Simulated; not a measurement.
**SrAsPt: structure types compared**

Aim: relax 2 candidate structures of SrAsPt by the same steps and rank them by energy.

Program: an electronic-structure code. Level of theory: DFT PBE, scalar-relativistic, plane waves, PAW. These are calculated values, not measurements.

1 further run of the same task is left out (it didn't finish).

### 1 The system as given

It takes space group P6_3/mmc (No. 194, hexagonal). Conventional cell: a = 4.258 Å, b = 4.258 Å, c = 9.063 Å, α = 90.00°, β = 90.00°, γ = 120.00°. Sr (site symmetry -3m) has 6 As at 3.34 Å and 6 Pt at 3.34 Å in its first shell of neighbours. Around As (site symmetry -6m2) lie 3 Pt at 2.46 Å and 6 Sr at 3.34 Å. 

Coordinates:

```cif
data_structure
_symmetry_space_group_name_H-M 'P6_3/mmc'
_symmetry_Int_Tables_number 194
_cell_length_a 4.2575
_cell_length_b 4.2575
_cell_length_c 9.0635
_cell_angle_alpha 90.000
_cell_angle_beta 90.000
_cell_angle_gamma 120.000
_cell_volume 142.28
loop_
_atom_site_label
_atom_site_type_symbol
_atom_site_symmetry_multiplicity
_atom_site_Wyckoff_symbol
_atom_site_fract_x
_atom_site_fract_y
_atom_site_fract_z
_atom_site_occupancy
Sr1 Sr 2 a 0.00000 0.00000 0.50000 1
As1 As 2 d 0.33333 0.66667 0.75000 1
Pt1 Pt 2 c 0.33333 0.66667 0.25000 1
```

This is candidate A: structure listed in a database for this formula (P6_3/mmc, No. 194).

### 2 A first look at the start (candidate A)

File input.yaml:

```yaml
crystal:
  lattice:
    - [4.2575144089, 0.0, 0.0]
    - [-2.1287572044, 3.687115635, 0.0]
    - [0.0, 0.0, 9.06349631]
  atoms:
    - { symbol: Sr, position: [0.0, 0.0, 0.5] }
    - { symbol: Sr, position: [0.0, 0.0, 0.0] }
    - { symbol: As, position: [0.33333333, 0.66666667, 0.75] }
    - { symbol: As, position: [0.66666667, 0.33333333, 0.25] }
    - { symbol: Pt, position: [0.33333333, 0.66666667, 0.25] }
    - { symbol: Pt, position: [0.66666667, 0.33333333, 0.75] }
basis:
  ecutwfc: 420
kpoints:
  mp_grid: { grid: [6, 6, 2] }
hamiltonian:
  xc: pbe
scf:
  occupations: { method: gaussian, width: 0.1 }
  lower_state_search: "off"
output:
  forces: true
  stress: true
  eigenvalues: true
```

The run is started by

```console
$ dft run input.yaml --threads 1 --pin off --max-ram 2560MiB --backend cpu --events-out ev --progress --plain --runs-dir out
```

Standard output, cut to the lines that bear on the results:

```text
[...]
SCF converged after 8 iterations
Free energy (F): -41852.680398 eV
[...]
E sigma→0 (E₀):  -41852.659769 eV
Entropy (-TS):   -0.041258 eV (-6.876 meV/atom)
Fermi energy:    11.749710 eV
[...]
--- Forces (eV/Å), atoms counted from 1 ---
  atom   1  Sr     0.00000000     0.00000000     0.00000000
  atom   2  Sr     0.00000000     0.00000000     0.00000000
  atom   3  As    -0.00000000    -0.00000000     0.00000000
  atom   4  As     0.00000000     0.00000000     0.00000000
  atom   5  Pt     0.00000000    -0.00000000     0.00000000
  atom   6  Pt    -0.00000000     0.00000000     0.00000000
[...]
--- Stress (GPa, compression-positive) ---
        2.789991      -0.000000       0.000000
        0.000000       2.789991       0.000000
        0.000000       0.000000       0.450841
  P = ⅓ Tr σ = 2.0103 GPa (20.103 kbar)
--- Band table (eV; the first three rows and the last of 14) ---
[...]
```

Run time: 6.8 s. Hardware: 1 thread of Arm Neoverse V2, shared host; peak memory 0.42 GiB.

Read-out: pressure 2.0 GPa, largest force 0.00 eV/Å, gap on this mesh none (metal). The gap decides the next run's mesh: 12×12×4 points.

### 3 Relaxing cell and atoms (candidate A)

input.yaml: that of step 2 with these lines changed.

```diff
@@ -15,3 +15,3 @@
 kpoints:
-  mp_grid: { grid: [6, 6, 2] }
+  mp_grid: { grid: [12, 12, 4] }
 hamiltonian:
@@ -20,3 +20,2 @@
   occupations: { method: gaussian, width: 0.1 }
-  lower_state_search: "off"
 output:
@@ -25 +24,6 @@
   eigenvalues: true
+relax:
+  adjacent_minimum: "off"
+  f_tol: 0.01
+  max_steps: 80
+  cell: { stress_tol: 0.05 }
```

The run is started by

```console
$ dft run input.yaml --threads 1 --pin off --max-ram 2560MiB --backend cpu --events-out ev --progress --plain --runs-dir out
```

Standard output:

```text
Warning: RAYON_NUM_THREADS=1 ignored (pool sized by the plan → 1); use --threads N
Engine: dft, aarch64-unknown-linux-gnu
Pseudopotentials: kind: paw
Pseudopotential: Sr, paw, valence charge 10, recommended cutoff 420 eV (normal), Sr.paw
Pseudopotential: As, paw, valence charge 15, recommended cutoff 420 eV (normal), As.paw
Pseudopotential: Pt, paw, valence charge 18, recommended cutoff 420 eV (normal), Pt.paw
Functional definition: PBE
  parameter kappa = 0.804
  parameter beta = 0.06672455060314922
  exchange = pbe_x(kappa = kappa, mu = beta*pi^2/3)
  correlation = pbe_c(beta = beta)
Crystal: 6 atoms, lattice volume = 142.278 Å³
Basis set: ecut = 420 eV, 2773 PW (Γ), exchange–correlation on 60×60×128 points (8 copies of the dense FFT grid, shifted against one another)
Bands: 52, of which v1, the nominal top of the filled ones, is band 43 counted from 1 (42 counted from 0)
Symmetry: 24 space group operations
Space group: P63/mmc (ITA 194), of the structure as read, at distance tolerance 5.2e-5 Å
k-points: 57 of 576
Non-local potential: Sr, projectors of the file, l = 0: 3, l = 1: 2, l = 2: 2
Non-local potential: As, projectors of the file, l = 0: 2, l = 1: 2, l = 2: 3, l = 3: 1
Non-local potential: Pt, projectors of the file, l = 0: 3, l = 1: 2, l = 2: 2, l = 3: 1
PAW form: soft (Blöchl's): semilocal exchange-correlation on the pseudo side does not see the compensation charge
PAW one-centre angular grid: Sr, 110 points (default); XC on 64 Gauss nodes
PAW one-centre angular grid: As, 590 points (default); XC on 64 Gauss nodes
PAW one-centre angular grid: Pt, 590 points (default); XC on 64 Gauss nodes
Initial density: superposition of atomic densities (neutral atoms: chi_scale 0, normalization atom), corrected by the library's trained network
Initial wavefunctions: pseudopotential atomic-orbital guess
Functional: x = pbe(κ = 0.804, μ = 0.2195149727645171), c = pbe(β = 0.06672455060314922)
SCF iter   1: F=—  HF=-41852.781364 eV  |F-HF|=—  |Δ(HF+E_count)|=         —  Δρ=3.15e-3  dr2=2.03e-2  ethr=1.77e-3  ⟨swp⟩=8.7  Hψ=12911  notcnv=0  defer=33
preconditioner: auto → Kerker (q_TF=auto, 2.509 Å⁻¹)  [metal: Δε(μ)=0.018 eV  Ē_g=10.759 eV  σ=0.100 eV  W_gap=0.10  n_scr=36 (ndim 8)  ℏωp=21.1 eV  f_vac=0.000  D(μ)=5.39/eV (n_scr^D=36)]
SCF iter   2: F=—  HF=-41852.787087 eV  |F-HF|=—  |Δ(HF+E_count)|=   5.72e-3  Δρ=1.46e-3  dr2=2.84e-3  ethr=2.36e-5  ⟨swp⟩=2.0  Hψ=4135  notcnv=0  defer=45
SCF iter   3: F=—  HF=-41852.787048 eV  |F-HF|=—  |Δ(HF+E_count)|=   3.93e-5  Δρ=6.32e-4  dr2=8.24e-4  ethr=3.30e-6  ⟨swp⟩=2.0  Hψ=3012  notcnv=0  defer=45
SCF iter   4: F=—  HF=-41852.786943 eV  |F-HF|=—  |Δ(HF+E_count)|=   1.05e-4  Δρ=1.62e-4  dr2=7.60e-5  ethr=9.58e-7  ⟨swp⟩=2.0  Hψ=3667  notcnv=0  defer=45
SCF iter   5: F=—  HF=-41852.786929 eV  |F-HF|=—  |Δ(HF+E_count)|=   1.42e-5  Δρ=5.58e-5  dr2=9.50e-6  ethr=8.84e-8  ⟨swp⟩=2.1  Hψ=4744  notcnv=0  defer=45
SCF iter   6: F=—  HF=-41852.786926 eV  |F-HF|=—  |Δ(HF+E_count)|=   2.46e-6  Δρ=2.90e-5  dr2=2.14e-6  ethr=1.11e-8  ⟨swp⟩=2.0  Hψ=4744  notcnv=0  defer=45
SCF iter   7: F=—  HF=-41852.786926 eV  |F-HF|=—  |Δ(HF+E_count)|=   1.64e-7  Δρ=8.91e-6  dr2=2.11e-7  ethr=2.49e-9  ⟨swp⟩=2.0  Hψ=4758  notcnv=0  defer=45
SCF iter   8: F=-41852.786926 eV  HF=-41852.786926 eV  |F-HF|=1.29e-8  |Δ(HF+E_count)|=   4.71e-9  Δρ=2.98e-6  dr2=2.43e-8  ethr=1.16e-10  ⟨swp⟩=11.0  Hψ=12419  notcnv=0
SCF 1 converged in 8 iterations: F = -41852.786926 eV  dr2 = 2.43e-8
relax step   1: F+E_penalty+E_count = -41852.78692624 eV  Δ(F+E_penalty+E_count) = +0.000e0 eV  max|allowed force component| = 9.329e-17 eV/Å  Δτ_max = 0.0000 Å  P = +1.857 GPa  Ω = 142.278 Å³  (8 SCF iters, dr2 threshold 1.00e-7 eV, accepted)
Crystal: 6 atoms, lattice volume = 146.088 Å³
Basis set: ecut = 420 eV, 2857 PW (Γ), exchange–correlation on 60×60×128 points (8 copies of the dense FFT grid, shifted against one another)
Initial density: handed on by an earlier stage of this run
Initial wavefunctions: those handed on with the density
iter 1 solved again at ethr=4.06e-5 eV; its pass at ethr=3.10e-3 eV (dr2=3.50e-2 eV) is discarded
SCF iter   1: F=—  HF=-41852.812920 eV  |F-HF|=—  |Δ(HF+E_count)|=         —  Δρ=3.38e-3  dr2=3.53e-2  ethr=4.06e-5  ⟨swp⟩=1.7  Hψ=15285  notcnv=0
preconditioner: auto → Kerker (q_TF=auto, 2.498 Å⁻¹)  [metal: Δε(μ)=0.010 eV  Ē_g=10.660 eV  σ=0.100 eV  W_gap=0.06  n_scr=36 (ndim 8)  ℏωp=20.8 eV  f_vac=0.000  D(μ)=5.76/eV (n_scr^D=48)]
SCF iter   2: F=—  HF=-41852.807601 eV  |F-HF|=—  |Δ(HF+E_count)|=   5.32e-3  Δρ=1.65e-3  dr2=9.64e-3  ethr=4.06e-5  ⟨swp⟩=1.1  Hψ=2971  notcnv=0
SCF iter   3: F=—  HF=-41852.805553 eV  |F-HF|=—  |Δ(HF+E_count)|=   2.05e-3  Δρ=4.14e-4  dr2=5.44e-4  ethr=1.12e-5  ⟨swp⟩=2.0  Hψ=3725  notcnv=0
SCF iter   4: F=—  HF=-41852.805385 eV  |F-HF|=—  |Δ(HF+E_count)|=   1.68e-4  Δρ=1.35e-4  dr2=5.65e-5  ethr=6.33e-7  ⟨swp⟩=2.0  Hψ=4937  notcnv=0
SCF iter   5: F=—  HF=-41852.805362 eV  |F-HF|=—  |Δ(HF+E_count)|=   2.28e-5  Δρ=7.18e-5  dr2=9.55e-6  ethr=6.57e-8  ⟨swp⟩=2.0  Hψ=4957  notcnv=0
SCF iter   6: F=—  HF=-41852.805360 eV  |F-HF|=—  |Δ(HF+E_count)|=   2.40e-6  Δρ=2.47e-5  dr2=1.20e-6  ethr=1.11e-8  ⟨swp⟩=2.0  Hψ=4953  notcnv=0
SCF iter   7: F=-41852.805360 eV  HF=-41852.805360 eV  |F-HF|=1.25e-8  |Δ(HF+E_count)|=   7.93e-8  Δρ=5.11e-6  dr2=3.42e-8  ethr=6.98e-10  ⟨swp⟩=8.0  Hψ=12122  notcnv=0
SCF 2 converged in 7 iterations: F = -41852.805360 eV  dr2 = 3.42e-8
relax step   2: F+E_penalty+E_count = -41852.80535989 eV  Δ(F+E_penalty+E_count) = -1.843e-2 eV  max|allowed force component| = 8.943e-17 eV/Å  Δτ_max = 0.0000 Å  P = -0.463 GPa  Ω = 146.088 Å³  energy of the carried Pulay correction = -6.213e-4 eV  (7 SCF iters, dr2 threshold 6.00e-7 eV, accepted)
Crystal: 6 atoms, lattice volume = 145.158 Å³
Basis set: ecut = 420 eV, 2821 PW (Γ), exchange–correlation on 60×60×128 points (8 copies of the dense FFT grid, shifted against one another)
iter 1 solved again at ethr=1.72e-6 eV; its pass at ethr=3.10e-3 eV (dr2=1.48e-3 eV) is discarded
SCF iter   1: F=—  HF=-41852.807335 eV  |F-HF|=—  |Δ(HF+E_count)|=         —  Δρ=7.77e-4  dr2=1.94e-3  ethr=1.72e-6  ⟨swp⟩=2.1  Hψ=13101  notcnv=0
preconditioner: auto → Kerker (q_TF=auto, 2.500 Å⁻¹)  [metal: Δε(μ)=0.022 eV  Ē_g=10.649 eV  σ=0.100 eV  W_gap=0.12  n_scr=36 (ndim 8)  ℏωp=20.9 eV  f_vac=0.000  D(μ)=5.61/eV (n_scr^D=36)]
SCF iter   2: F=—  HF=-41852.807044 eV  |F-HF|=—  |Δ(HF+E_count)|=   2.91e-4  Δρ=3.65e-4  dr2=5.10e-4  ethr=1.72e-6  ⟨swp⟩=1.9  Hψ=3182  notcnv=0
SCF iter   3: F=—  HF=-41852.806913 eV  |F-HF|=—  |Δ(HF+E_count)|=   1.31e-4  Δρ=1.01e-4  dr2=4.35e-5  ethr=5.93e-7  ⟨swp⟩=2.0  Hψ=3483  notcnv=0
SCF iter   4: F=—  HF=-41852.806899 eV  |F-HF|=—  |Δ(HF+E_count)|=   1.44e-5  Δρ=3.13e-5  dr2=2.32e-6  ethr=5.05e-8  ⟨swp⟩=2.0  Hψ=3698  notcnv=0
SCF iter   5: F=—  HF=-41852.806899 eV  |F-HF|=—  |Δ(HF+E_count)|=   2.08e-7  Δρ=9.79e-6  dr2=1.71e-7  ethr=2.70e-9  ⟨swp⟩=2.0  Hψ=4961  notcnv=0
SCF iter   6: F=-41852.806898 eV  HF=-41852.806898 eV  |F-HF|=6.84e-9  |Δ(HF+E_count)|=   3.20e-7  Δρ=4.73e-6  dr2=3.14e-8  ethr=1.98e-10  ⟨swp⟩=6.3  Hψ=11854  notcnv=0
SCF 3 converged in 6 iterations: F = -41852.806898 eV  dr2 = 3.14e-8
relax step   3: F+E_penalty+E_count = -41852.80689824 eV  Δ(F+E_penalty+E_count) = -1.538e-3 eV  max|allowed force component| = 7.479e-17 eV/Å  Δτ_max = 0.0000 Å  P = -0.024 GPa  Ω = 145.158 Å³  energy of the carried Pulay correction = -4.783e-4 eV  (6 SCF iters, dr2 threshold 5.80e-7 eV, accepted)
Initial wavefunctions: pseudopotential atomic-orbital guess (no wavefunctions were taken with the density)
iter 1 solved again at ethr=3.01e-6 eV; its pass at ethr=3.10e-3 eV (dr2=2.59e-3 eV) is discarded
SCF iter   1: F=—  HF=-41852.807333 eV  |F-HF|=—  |Δ(HF+E_count)|=         —  Δρ=5.99e-5  dr2=3.81e-7  ethr=3.01e-6  ⟨swp⟩=3.0  Hψ=20792  notcnv=0
eigensolver tolerance schedule: the retry pair's looser diagonalisation over-reported the residual by 6782.20 of it (diagonalisation noise at an unbounded share of the residual, at the tolerance the schedule requests for it); recorded, not acted on — ethr = c·dr2/N_el stays at c = 1.0e-1
preconditioner: auto → Kerker (q_TF=auto, 2.500 Å⁻¹)  [metal: Δε(μ)=0.023 eV  Ē_g=10.655 eV  σ=0.100 eV  W_gap=0.13  n_scr=36 (ndim 8)  ℏωp=20.9 eV  f_vac=0.000  D(μ)=5.64/eV (n_scr^D=36)]
SCF iter   2: F=—  HF=-41852.807356 eV  |F-HF|=—  |Δ(HF+E_count)|=   2.31e-5  Δρ=3.04e-5  dr2=1.07e-7  ethr=4.43e-10  ⟨swp⟩=3.3  Hψ=6566  notcnv=0
SCF iter   3: F=—  HF=-41852.807366 eV  |F-HF|=—  |Δ(HF+E_count)|=   9.91e-6  Δρ=5.39e-6  dr2=9.43e-9  ethr=1.24e-10  ⟨swp⟩=2.0  Hψ=5403  notcnv=0
SCF iter   4: F=—  HF=-41852.807366 eV  |F-HF|=—  |Δ(HF+E_count)|=   2.69e-7  Δρ=1.04e-6  dr2=1.98e-9  ethr=1.10e-11  ⟨swp⟩=2.2  Hψ=5194  notcnv=0
SCF iter   5: F=—  HF=-41852.807366 eV  |F-HF|=—  |Δ(HF+E_count)|=  4.37e-11  Δρ=3.81e-7  dr2=2.87e-10  ethr=2.31e-12  ⟨swp⟩=2.3  Hψ=4363  notcnv=0
SCF iter   6: F=-41852.807366 eV  HF=-41852.807366 eV  |F-HF|=0.00e0  |Δ(HF+E_count)|=  2.62e-10  Δρ=1.59e-7  dr2=5.81e-11  ethr=1.00e-12  ⟨swp⟩=6.4  Hψ=11346  notcnv=0
SCF 4 converged in 6 iterations: F = -41852.807366 eV  dr2 = 5.81e-11
relax step   4: F+E_penalty+E_count = -41852.80736609 eV  Δ(F+E_penalty+E_count) = -4.679e-4 eV  max|allowed force component| = 5.243e-17 eV/Å  Δτ_max = 0.0000 Å  P = -0.025 GPa  Ω = 145.158 Å³  stress off target by 3.34e-2 GPa  SCF on the basis re-selected at this cell (its energy is not comparable with the rows above)  (6 SCF iters)
basis re-selected at this cell: Δ(F+E_penalty+E_count) = -4.679e-4 eV, ΔP = -0.001 GPa vs the last step (what re-selecting the basis moved, of the pressure what is left beyond the Pulay correction that the steps carried, after the strain that the cell walked since its last selection, with what the two solves' SCF thresholds leave and, on support functions, any second-order correction that the steps lacked; it is no measure of the basis error at this ecutwfc). This SCF's stress stands 3.34e-2 GPa from its target on what of the cell is left free (relax.cell.stress_tol is 5.00e-2 GPa) and its largest allowed force component is 5.24e-17 eV/Å (relax.f_tol is 1.00e-2 eV/Å): within both
SCF converged after 6 iterations
Free energy (F): -41852.807366 eV
Harris-Foulkes:  -41852.807366 eV  (|F-HF|=0.00e0)
Internal energy: -41852.779178 eV  (E = F + TS)
E sigma→0 (E₀):  -41852.793272 eV
Entropy (-TS):   -0.028188 eV (-4.698 meV/atom)
Fermi energy:    11.468016 eV
--- Per-component energies (eV) ---
  E_band       = -1206.997446
  E_kinetic    = 1976.999582
  E_local      = -10139.991628  (includes V_loc(G=0)·N_el)
  E_nonlocal   = -535.721304
  E_hartree    = 4391.950510
  E_xc         = -1030.525658
  E_vxc        = -1090.826718  (∫ρ·V_xc dr)
  E_paw        = -27971.468187  (= ΣΔE_a)
  E_vpaw       = -201.358448  (= ΣTr[D̂ρ^β])
  E_aug_tail   = 0.000410  (compensation charges beyond the density's cutoff)
  E_ewald      = -8544.022903
  E_smearing   = -0.028188  (= −TS)
  E_closure    = -0.000000  (closes the sum)
  Σ components = -41852.807366   (vs F -41852.807366, Δ=0.00e0)
--- Forces (eV/Å), atoms counted from 1 ---
  atom   1  Sr     0.00000000    -0.00000000     0.00000000
  atom   2  Sr     0.00000000    -0.00000000     0.00000000
  atom   3  As     0.00000000    -0.00000000     0.00000000
  atom   4  As     0.00000000     0.00000000    -0.00000000
  atom   5  Pt     0.00000000    -0.00000000     0.00000000
  atom   6  Pt     0.00000000     0.00000000    -0.00000000
  max |Σ_I F_I| component: 2.78e-17 eV/Å
--- Stress (GPa, compression-positive) ---
       -0.020664       0.000000      -0.000000
        0.000000      -0.020664      -0.000000
       -0.000000      -0.000000      -0.033441
  P = ⅓ Tr σ = -0.0249 GPa (-0.249 kbar)
--- Band table (eV; the first three rows and the last of 57) ---
  k-point 0: bands = ["-86.4078", "-86.4078", "-40.7502", "-40.7502", "-40.7502", "-40.7502", "-40.4825", "-40.4825", "-23.8377", "-23.8377", "-23.8377", "-23.8377", "-23.8068", "-23.8068", "-23.8068", "-23.8068", "-23.8039", "-23.8037", "-23.4384", "-23.4351", "-5.6106", "-5.4539", "-5.4319", "-5.4319", "-5.4242", "-5.4242", "-0.1234", "0.2952", "6.6305", "6.6305", "6.7846", "6.7846", "7.7505", "8.3591", "8.7831", "8.7831", "9.0548", "9.0548", "9.3065", "10.0406", "12.3625", "12.9016", "12.9061", "12.9061", "13.9220", "13.9220", "13.9579", "15.3042", "15.3042", "15.3793", "15.4974", "15.4974"]
  k-point 1: bands = ["-86.4078", "-86.4078", "-40.7502", "-40.7502", "-40.7502", "-40.7502", "-40.4825", "-40.4825", "-23.8377", "-23.8377", "-23.8377", "-23.8377", "-23.8068", "-23.8068", "-23.8068", "-23.8068", "-23.8039", "-23.8038", "-23.4379", "-23.4356", "-5.5885", "-5.4778", "-5.4308", "-5.4308", "-5.4253", "-5.4253", "-0.0636", "0.2322", "6.6525", "6.6525", "6.7614", "6.7614", "7.8399", "8.2701", "8.8189", "8.8189", "9.0104", "9.0104", "9.4005", "9.9102", "12.4999", "12.8445", "13.0313", "13.0313", "13.7232", "13.7232", "14.0743", "15.1076", "15.5638", "15.5638", "15.5892", "15.5892"]
  k-point 2: bands = ["-86.4078", "-86.4078", "-40.7502", "-40.7502", "-40.7502", "-40.7502", "-40.4825", "-40.4825", "-23.8377", "-23.8377", "-23.8377", "-23.8377", "-23.8068", "-23.8068", "-23.8068", "-23.8068", "-23.8038", "-23.8038", "-23.4368", "-23.4368", "-5.5340", "-5.5340", "-5.4281", "-5.4281", "-5.4281", "-5.4281", "0.0827", "0.0827", "6.7063", "6.7063", "6.7063", "6.7063", "8.0550", "8.0550", "8.9104", "8.9104", "8.9104", "8.9104", "9.6401", "9.6401", "12.7046", "12.7046", "13.3497", "13.3497", "13.3497", "13.3497", "14.5191", "14.5191", "15.8192", "15.8192", "15.8192", "15.8192"]
  k-point 56: bands = ["-86.4078", "-86.4078", "-40.7516", "-40.7516", "-40.7509", "-40.7509", "-40.4824", "-40.4824", "-23.8406", "-23.8406", "-23.8405", "-23.8405", "-23.8078", "-23.8078", "-23.8066", "-23.8066", "-23.8021", "-23.8021", "-23.4248", "-23.4248", "-5.5546", "-5.5546", "-5.5534", "-5.5534", "-5.4645", "-5.4645", "0.8835", "0.8835", "6.3794", "6.3794", "7.7242", "7.7242", "8.2483", "8.2483", "8.3150", "8.3150", "8.9146", "8.9146", "9.0279", "9.0279", "9.5392", "9.5392", "11.7123", "11.7123", "12.8980", "12.8980", "15.9569", "15.9569", "16.2285", "16.2285", "16.7547", "16.7547"]
--- Relaxed structure (3 steps of the walk, 3 accepted, 1 SCFs on fresh bases) ---
  F+E_penalty+E_count = -41852.80736609 eV   max|allowed force component| = 5.243e-17 eV/Å   (the final SCF, on the basis selected at the relaxed cell)
  cell:  # Å, volume = 145.1575 Å³
    - [4.298837936292414, -2.914785278112309e-11, 0.0]
    - [-2.1494189681209646, 3.7229028595960747, 0.0]
    - [0.0, 0.0, 9.06998972787493]
  atoms:
    - { symbol: Sr, position: [1.3273510388520934e-35, 2.75679725513251e-35, 0.49999999999999994] }
    - { symbol: Sr, position: [-1.1957079802462541e-35, -2.901891847506324e-35, -5.902584629700869e-37] }
    - { symbol: As, position: [0.33333333333333326, 0.6666666666666664, 0.7499999999999999] }
    - { symbol: As, position: [0.6666666666666666, 0.3333333333333332, 0.24999999999999997] }
    - { symbol: Pt, position: [0.33333333333333326, 0.6666666666666664, 0.24999999999999997] }
    - { symbol: Pt, position: [0.6666666666666666, 0.3333333333333332, 0.7499999999999999] }
```

Run time: 1.9 min. Hardware: 1 thread of Arm Neoverse V2, shared host; peak memory 0.59 GiB.

Relaxation path:

| step | energy from step 1 (eV/cell) | largest force component (eV/Å) | pressure (GPa) | volume (Å³) |
| --- | --- | --- | --- | --- |
| 1 | 0.0000 | 0.0000 | 1.86 | 142.28 |
| 2 | -0.0184 | 0.0000 | -0.46 | 146.09 |
| 3 | -0.0200 | 0.0000 | -0.02 | 145.16 |
| 4 | -0.0204 | 0.0000 | -0.02 | 145.16 |

Step 1 is the start. Step 4 repeats the geometry before it on a plane-wave basis chosen anew for that cell, so its energy need not be comparable with the rows above.

|  | before | after | change |
| --- | --- | --- | --- |
| a (Å) | 4.258 | 4.299 | +1.0 % |
| b (Å) | 4.258 | 4.299 | +1.0 % |
| c (Å) | 9.063 | 9.070 | +0.1 % |
| volume (Å³/atom) | 23.71 | 24.19 | +2.0 % |
| shortest distance (Å) | 2.458 | 2.482 | +1.0 % |
| space group (0.01 Å) | P6_3/mmc | P6_3/mmc | same |

The run keeps the 24 symmetry operations of the start, so it could not have lowered the symmetry.

### 4 Candidate B: MnVAs type (P4/nmm, No. 129)

Symmetry: P4/nmm, No. 129, tetragonal system. Conventional cell: a = 4.346 Å, b = 4.346 Å, c = 7.571 Å, α = 90.00°, β = 90.00°, γ = 90.00°. Sr (site symmetry 4mm) has 5 Pt at 2.85 to 3.13 Å and 4 As at 3.43 Å in its first shell of neighbours. As (site symmetry -4m2) has 4 Pt at 3.00 Å and 4 As at 3.07 Å and 4 Sr at 3.43 Å in its first shell of neighbours. Around Pt (site symmetry 4mm) lie 5 Sr at 2.85 to 3.13 Å and 4 As at 3.00 Å.

```
CELL_PARAMETERS angstrom
4.34648 0.00000 0.00000
0.00000 4.34648 0.00000
0.00000 0.00000 7.57073
ATOMIC_POSITIONS crystal
Sr 0.00000 0.50000 0.35100
Sr 0.50000 0.00000 0.64900
As 0.00000 0.00000 0.00000
As 0.50000 0.50000 0.00000
Pt 0.00000 0.50000 0.72700
Pt 0.50000 0.00000 0.27300
```

(Part 1 of 4 ends here.)
